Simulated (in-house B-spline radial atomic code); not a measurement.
**Cf²⁹⁺: excited configurations**

Aim: the energies of several excited configurations of Cf²⁹⁺ above a reference configuration, each from its own self-consistent run.

Method: Dirac-Hartree-Fock, average of configuration, Fermi nucleus, basis-set limit. Code: in-house B-spline radial atomic code version 1.

### 1 Starting point

```
element       : californium (Z = 98)
charge        : +29
electrons     : 69
configuration : [Xe] 4f14 5d1
Hamiltonian   : Dirac-Coulomb
nucleus       : Fermi, rms radius 5.843 fm
```

The outer shells:

[Xe] 4f14 5d1
```
[Xe] core
4f [↑↓][↑↓][↑↓][↑↓][↑↓][↑↓][↑↓]
5d [↑ ][  ][  ][  ][  ]
```

The boxes draw the filling by Hund's rule, which heavy ions in jj coupling don't follow; these runs average over all states of the configuration.

The run's settings:

```ini
Z = 98
electrons = 69.0
configuration = [Xe] 4f14 5d1
hamiltonian = dirac
method = hf
spin_polarised = False
nucleus = fermi
rms_radius = 5.843482606682491
mass_number = 251
atomic_mass = 251.079587171
speed_of_light = 137.035999084
```

The reference is known from an earlier run: -32713.761999 hartree in all. Up to eight levels, counted from the top:

```tsv
orbital	occupation	energy (eV)	<r> (bohr)
4d5/2	6	-1740.20	0.3244
4f5/2	6	-1345.76	0.3057
4f7/2	8	-1328.57	0.3106
5s1/2	2	-1162.56	0.5622
5p1/2	2	-1074.24	0.5729
5p3/2	4	-970.91	0.6298
5d3/2	0.4	-848.19	0.6560
5d5/2	0.6	-830.48	0.6718
```

### 2 Run with [Xe] 4f13 5d1 8g1

The settings differ from step 1 so:

```diff
@@ -2,3 +2,3 @@
 electrons = 69.0
-configuration = [Xe] 4f14 5d1
+configuration = [Xe] 4f13 5d1 8g1
 hamiltonian = dirac
```

Results of the run (chosen fields of its result record, rounded):

```text
status: converged
iterations: 9
energy [hartree]: {"total": -32672.4116789, "kinetic": 41546.4879317, "nuclear": -83518.964874, "coulomb": 9786.24182717, "exact_exchange": -486.176563763}
breit [hartree]: {"gaunt": 52.85822, "retardation": -5.51763, "frequency_dependence": -1.371744}
qed [hartree]: {"self_energy": 44.8797, "uehling": -12.39254, "wichmann_kroll": 0.7059107}
recoil [hartree]: 0.03952616
total_with_corrections [hartree]: -32593.2102376
orbitals [hartree, bohr; first row names the columns]:
  - ["name", "occ", "eps", "<r>"]
  - ["1s1/2", 2.0, -5029.5099, 0.012401]
  - ["2s1/2", 2.0, -996.33235, 0.051142]
  - ["2p1/2", 2.0, -963.11108, 0.041061]
  - ["2p3/2", 4.0, -769.38193, 0.052102]
  - ["3s1/2", 2.0, -283.58099, 0.13334]
  - ["3p1/2", 2.0, -268.45054, 0.12486]
  - ["3p3/2", 4.0, -222.52982, 0.14445]
  - ["3d3/2", 4.0, -199.1086, 0.12427]
  - ["3d5/2", 6.0, -190.20927, 0.12995]
  - ["4s1/2", 2.0, -98.98762, 0.28625]
  - ["4p1/2", 2.0, -91.958058, 0.2834]
  - ["4p3/2", 4.0, -79.208328, 0.31861]
  - ["4d3/2", 4.0, -68.091691, 0.31233]
  - ["4d5/2", 6.0, -65.761206, 0.32252]
  - ["5s1/2", 2.0, -43.98303, 0.55702]
  - ["5p1/2", 2.0, -40.712259, 0.56706]
  - ["5p3/2", 4.0, -36.809212, 0.62269]
  - ["4f5/2", 5.5714, -51.396665, 0.3029]
  - ["4f7/2", 7.4286, -50.753948, 0.30764]
  - ["5d3/2", 0.4, -32.260302, 0.64668]
  - ["5d5/2", 0.6, -31.585121, 0.66215]
  - ["8g7/2", 0.44444, -7.5194756, 2.6437]
  - ["8g9/2", 0.55556, -7.5135663, 2.6463]
sum_r [bohr^k]: {"-1": 852.481, "1": 20.39967, "2": 15.35652}
energy_minus_base [hartree]: 41.35032
energy_minus_base_with_corrections [hartree]: 41.348595
```

It took 1.4 s on 1 thread, shared host.

energy_minus_base is the energy less that of the reference run.

### 3 Run with [Kr] 4d9 4f14 5s2 5p6 5d1 8p1

The settings differ from step 2 so:

```diff
@@ -2,3 +2,3 @@
 electrons = 69.0
-configuration = [Xe] 4f13 5d1 8g1
+configuration = [Kr] 4d9 4f14 5s2 5p6 5d1 8p1
 hamiltonian = dirac
```

From the record:

```text
status: converged
iterations: 9
energy [hartree]: {"total": -32659.4630775, "kinetic": 41531.6402671, "nuclear": -83496.7373075, "coulomb": 9790.84513443, "exact_exchange": -485.21117141}
breit [hartree]: {"gaunt": 52.79868, "retardation": -5.508136, "frequency_dependence": -1.371641}
qed [hartree]: {"self_energy": 44.87955, "uehling": -12.3932, "wichmann_kroll": 0.7059497}
recoil [hartree]: 0.03952952
total_with_corrections [hartree]: -32580.3123367
orbitals [hartree, bohr; first row names the columns]:
  - ["name", "occ", "eps", "<r>"]
  - ["1s1/2", 2.0, -5029.7487, 0.012401]
  - ["2s1/2", 2.0, -996.47555, 0.051136]
  - ["2p1/2", 2.0, -963.28534, 0.041056]
  - ["2p3/2", 4.0, -769.51509, 0.052094]
  - ["3s1/2", 2.0, -283.45554, 0.13331]
  - ["3p1/2", 2.0, -268.34661, 0.12483]
  - ["3p3/2", 4.0, -222.40108, 0.14441]
  - ["3d3/2", 4.0, -199.01028, 0.12437]
  - ["3d5/2", 6.0, -190.09961, 0.13007]
  - ["4s1/2", 2.0, -98.813082, 0.28632]
  - ["4p1/2", 2.0, -91.760278, 0.28347]
  - ["4p3/2", 4.0, -79.027353, 0.31875]
  - ["4d3/2", 3.6, -68.022844, 0.31229]
  - ["4d5/2", 5.4, -65.698064, 0.32245]
  - ["4f5/2", 6.0, -51.212778, 0.30322]
  - ["4f7/2", 8.0, -50.572442, 0.30797]
  - ["5s1/2", 2.0, -43.90333, 0.55712]
  - ["5p1/2", 2.0, -40.633208, 0.56716]
  - ["5p3/2", 4.0, -36.731081, 0.62276]
  - ["5d3/2", 0.4, -32.176701, 0.64699]
  - ["5d5/2", 0.6, -31.501505, 0.66248]
  - ["8p1/2", 0.33333, -10.708354, 2.0834]
  - ["8p3/2", 0.66667, -10.199343, 2.1884]
sum_r [bohr^k]: {"-1": 852.2542, "1": 19.90182, "2": 12.56545}
energy_minus_base [hartree]: 54.2989214
energy_minus_base_with_corrections [hartree]: 54.246496
```

Wall time 1.2 s (1 thread, shared host).

### 4 Run with [Kr] 4d10 4f14 5s2 5p5 5d1 6g1

The settings differ from step 3 so:

```diff
@@ -2,3 +2,3 @@
 electrons = 69.0
-configuration = [Kr] 4d9 4f14 5s2 5p6 5d1 8p1
+configuration = [Kr] 4d10 4f14 5s2 5p5 5d1 6g1
 hamiltonian = dirac
```

From the record:

```text
status: converged
iterations: 9
energy [hartree]: {"total": -32690.3526638, "kinetic": 41555.7087129, "nuclear": -83628.3652496, "coulomb": 9871.00844628, "exact_exchange": -488.704573325}
breit [hartree]: {"gaunt": 52.80881, "retardation": -5.50938, "frequency_dependence": -1.367986}
qed [hartree]: {"self_energy": 44.86403, "uehling": -12.39025, "wichmann_kroll": 0.705761}
recoil [hartree]: 0.03950877
total_with_corrections [hartree]: -32611.2021632
orbitals [hartree, bohr; first row names the columns]:
  - ["name", "occ", "eps", "<r>"]
  - ["1s1/2", 2.0, -5028.3304, 0.0124]
  - ["2s1/2", 2.0, -994.97392, 0.051138]
  - ["2p1/2", 2.0, -961.78593, 0.041058]
  - ["2p3/2", 4.0, -768.01505, 0.052097]
  - ["3s1/2", 2.0, -282.08368, 0.13335]
  - ["3p1/2", 2.0, -266.95847, 0.12487]
  - ["3p3/2", 4.0, -221.04213, 0.14449]
  - ["3d3/2", 4.0, -197.63869, 0.12429]
  - ["3d5/2", 6.0, -188.73618, 0.12998]
  - ["4s1/2", 2.0, -97.743612, 0.28695]
  - ["4p1/2", 2.0, -90.714733, 0.28444]
  - ["4p3/2", 4.0, -78.055461, 0.32011]
  - ["4d3/2", 4.0, -66.96223, 0.31364]
  - ["4d5/2", 6.0, -64.655245, 0.32397]
  - ["4f5/2", 6.0, -50.173734, 0.30518]
  - ["4f7/2", 8.0, -49.540648, 0.31005]
  - ["5s1/2", 2.0, -43.159305, 0.56014]
  - ["5p1/2", 1.6667, -40.001497, 0.57044]
  - ["5p3/2", 3.3333, -36.174397, 0.62645]
  - ["5d3/2", 0.4, -31.613324, 0.65241]
  - ["5d5/2", 0.6, -30.951176, 0.66788]
  - ["6g7/2", 0.44444, -13.518104, 1.3059]
  - ["6g9/2", 0.55556, -13.50652, 1.3079]
sum_r [bohr^k]: {"-1": 853.5973, "1": 18.85004, "2": 9.140574}
energy_minus_base [hartree]: 23.4093351
energy_minus_base_with_corrections [hartree]: 23.3566694
```

It took 1.4 s on 1 thread, shared host.

Radial density 4πr²n(r) and radial functions P(r) = rR(r):

```tsv
r (bohr)	4πr²n	5p3/2	5d5/2	6g9/2
0.00139	47.92	0.0080	0.0001	0.0000
0.00213	75.59	0.0171	0.0002	0.0000
0.00326	110.1	0.0358	0.0007	0.0000
0.00499	142.9	0.0725	0.0024	0.0000
0.00765	158.0	0.1403	0.0075	0.0000
0.0117	147.0	0.2503	0.0229	0.0000
0.0179	137.8	0.3930	0.0648	0.0000
0.0275	170.5	0.4895	0.1667	0.0001
0.0421	190.0	0.3512	0.3607	0.0007
0.0644	155.5	-0.1625	0.5935	0.0039
0.0987	185.2	-0.6618	0.5680	0.0196
0.151	145.0	-0.1833	-0.0928	0.0795
0.232	130.3	0.8914	-0.8725	0.2529
0.355	98.58	0.2147	-0.2531	0.5706
0.543	34.18	-1.4381	1.2591	0.7637
0.832	7.725	-1.0534	1.1756	0.0861
1.27	1.137	-0.1495	0.2367	-0.9932
1.95	0.3160	-0.0024	0.0065	-0.5630
2.99	0.001349	0.0000	0.0000	-0.0369
4.58	1.556e-08	0.0000	0.0000	-0.0001
```

On the record's full grid the radial density has clear maxima near r = 0.0076, 0.042, 0.099, 0.29 bohr.

### 5 Run with [Xe] 4f14 6s1

The settings differ from step 4 so:

```diff
@@ -2,3 +2,3 @@
 electrons = 69.0
-configuration = [Kr] 4d10 4f14 5s2 5p5 5d1 6g1
+configuration = [Xe] 4f14 6s1
 hamiltonian = dirac
```

From the record:

```text
status: converged
iterations: 9
energy [hartree]: {"total": -32707.0442685, "kinetic": 41583.440924, "nuclear": -83696.8783455, "coulomb": 9897.03486811, "exact_exchange": -490.641715145}
breit [hartree]: {"gaunt": 52.86811, "retardation": -5.51696, "frequency_dependence": -1.370166}
qed [hartree]: {"self_energy": 44.89547, "uehling": -12.39798, "wichmann_kroll": 0.7061932}
recoil [hartree]: 0.03951881
total_with_corrections [hartree]: -32627.8200809
orbitals [hartree, bohr; first row names the columns]:
  - ["name", "occ", "eps", "<r>"]
  - ["1s1/2", 2.0, -5027.7528, 0.012401]
  - ["2s1/2", 2.0, -994.53535, 0.051139]
  - ["2p1/2", 2.0, -961.32156, 0.041059]
  - ["2p3/2", 4.0, -767.57384, 0.052099]
  - ["3s1/2", 2.0, -281.71295, 0.13335]
  - ["3p1/2", 2.0, -266.57919, 0.12487]
  - ["3p3/2", 4.0, -220.66982, 0.14449]
  - ["3d3/2", 4.0, -197.24843, 0.12431]
  - ["3d5/2", 6.0, -188.34845, 0.13]
  - ["4s1/2", 2.0, -97.433429, 0.28694]
  - ["4p1/2", 2.0, -90.394753, 0.28424]
  - ["4p3/2", 4.0, -77.744768, 0.3198]
  - ["4d3/2", 4.0, -66.626267, 0.31386]
  - ["4d5/2", 6.0, -64.321036, 0.32418]
  - ["5s1/2", 2.0, -43.009254, 0.5605]
  - ["5p1/2", 2.0, -39.719193, 0.57133]
  - ["5p3/2", 4.0, -35.893056, 0.62832]
  - ["4f5/2", 6.0, -49.83618, 0.30541]
  - ["4f7/2", 8.0, -49.203512, 0.31028]
  - ["6s1/2", 1.0, -24.047377, 0.95266]
sum_r [bohr^k]: {"-1": 854.2965, "1": 18.45562, "2": 8.134981}
energy_minus_base [hartree]: 6.71773038
energy_minus_base_with_corrections [hartree]: 6.73875177
```

Run time: 0.88 s. Hardware: 1 thread, shared host.

### 6 Configuration [Kr] 4d9 4f14 5s2 5p6 5d1 9p1

The settings differ from step 5 so:

```diff
@@ -2,3 +2,3 @@
 electrons = 69.0
-configuration = [Xe] 4f14 6s1
+configuration = [Kr] 4d9 4f14 5s2 5p6 5d1 9p1
 hamiltonian = dirac
```

From the record:

```text
status: converged
iterations: 9
energy [hartree]: {"total": -32656.8963056, "kinetic": 41528.8294711, "nuclear": -83482.3346747, "coulomb": 9781.7866719, "exact_exchange": -485.177773901}
breit [hartree]: {"gaunt": 52.79587, "retardation": -5.507685, "frequency_dependence": -1.37152}
qed [hartree]: {"self_energy": 44.87925, "uehling": -12.39318, "wichmann_kroll": 0.7059477}
recoil [hartree]: 0.03952631
total_with_corrections [hartree]: -32577.74809
orbitals [hartree, bohr; first row names the columns]:
  - ["name", "occ", "eps", "<r>"]
  - ["1s1/2", 2.0, -5029.8943, 0.012401]
  - ["2s1/2", 2.0, -996.6164, 0.051136]
  - ["2p1/2", 2.0, -963.42693, 0.041056]
  - ["2p3/2", 4.0, -769.65567, 0.052094]
  - ["3s1/2", 2.0, -283.59181, 0.13331]
  - ["3p1/2", 2.0, -268.48305, 0.12483]
  - ["3p3/2", 4.0, -222.53683, 0.14441]
  - ["3d3/2", 4.0, -199.14706, 0.12437]
  - ["3d5/2", 6.0, -190.23616, 0.13006]
  - ["4s1/2", 2.0, -98.944487, 0.28631]
  - ["4p1/2", 2.0, -91.891628, 0.28347]
  - ["4p3/2", 4.0, -79.157713, 0.31874]
  - ["4d3/2", 3.6, -68.153806, 0.31227]
  - ["4d5/2", 5.4, -65.828734, 0.32243]
  - ["4f5/2", 6.0, -51.344079, 0.30319]
  - ["4f7/2", 8.0, -50.703622, 0.30794]
  - ["5s1/2", 2.0, -44.025942, 0.55705]
  - ["5p1/2", 2.0, -40.755354, 0.56708]
  - ["5p3/2", 4.0, -36.851438, 0.62265]
  - ["5d3/2", 0.4, -32.296834, 0.6468]
  - ["5d5/2", 0.6, -31.621137, 0.66227]
  - ["9p1/2", 0.33333, -8.0228114, 2.7845]
  - ["9p3/2", 0.66667, -7.6917294, 2.9054]
sum_r [bohr^k]: {"-1": 852.1072, "1": 20.61187, "2": 16.54009}
energy_minus_base [hartree]: 56.8656933
energy_minus_base_with_corrections [hartree]: 56.8107427
```

Wall time 1.3 s (1 thread, shared host).

### 7 All configurations in order

| net move | configuration | energy above the reference (eV) | with Breit, QED, recoil (eV) | largest <r> (bohr) |
| --- | --- | --- | --- | --- |
| 5d → 6s | [Xe] 4f14 6s1 | 182.80 | 183.37 | 0.953 |
| 5p → 6g | [Kr] 4d10 4f14 5s2 5p5 5d1 6g1 | 637.00 | 635.57 | 1.31 |
| 4f → 8g | [Xe] 4f13 5d1 8g1 | 1125.20 | 1125.15 | 2.65 |
| 4d → 8p | [Kr] 4d9 4f14 5s2 5p6 5d1 8p1 | 1477.55 | 1476.12 | 2.19 |
| 4d → 9p | [Kr] 4d9 4f14 5s2 5p6 5d1 9p1 | 1547.39 | 1545.90 | 2.91 |

Quantum defects of the promoted electron, δ = n − ζ/√(−2ε) with ζ = 30 and ε its orbital energy in hartree:

| promotion | δ |
| --- | --- |
| 5d → 6s | 1.674 |
| 5p → 6g | 0.229 |
| 4f → 8g | 0.262 |
| 4d → 8p | 1.412 |
| 4d → 9p | 1.405 |

At the bottom stands 5d → 6s (182.80 eV), at the top 4d → 9p (1547.39 eV). Koopmans' estimate of the ionisation threshold is 830.48 eV; 3 configurations exceed it by over 2 % and could autoionise. Two partly filled shells share a symmetry and can mix in the average, which may lower the energy, for: 4d → 8p; 4d → 9p. These are averages over configurations, without correlation, not spectroscopic levels.
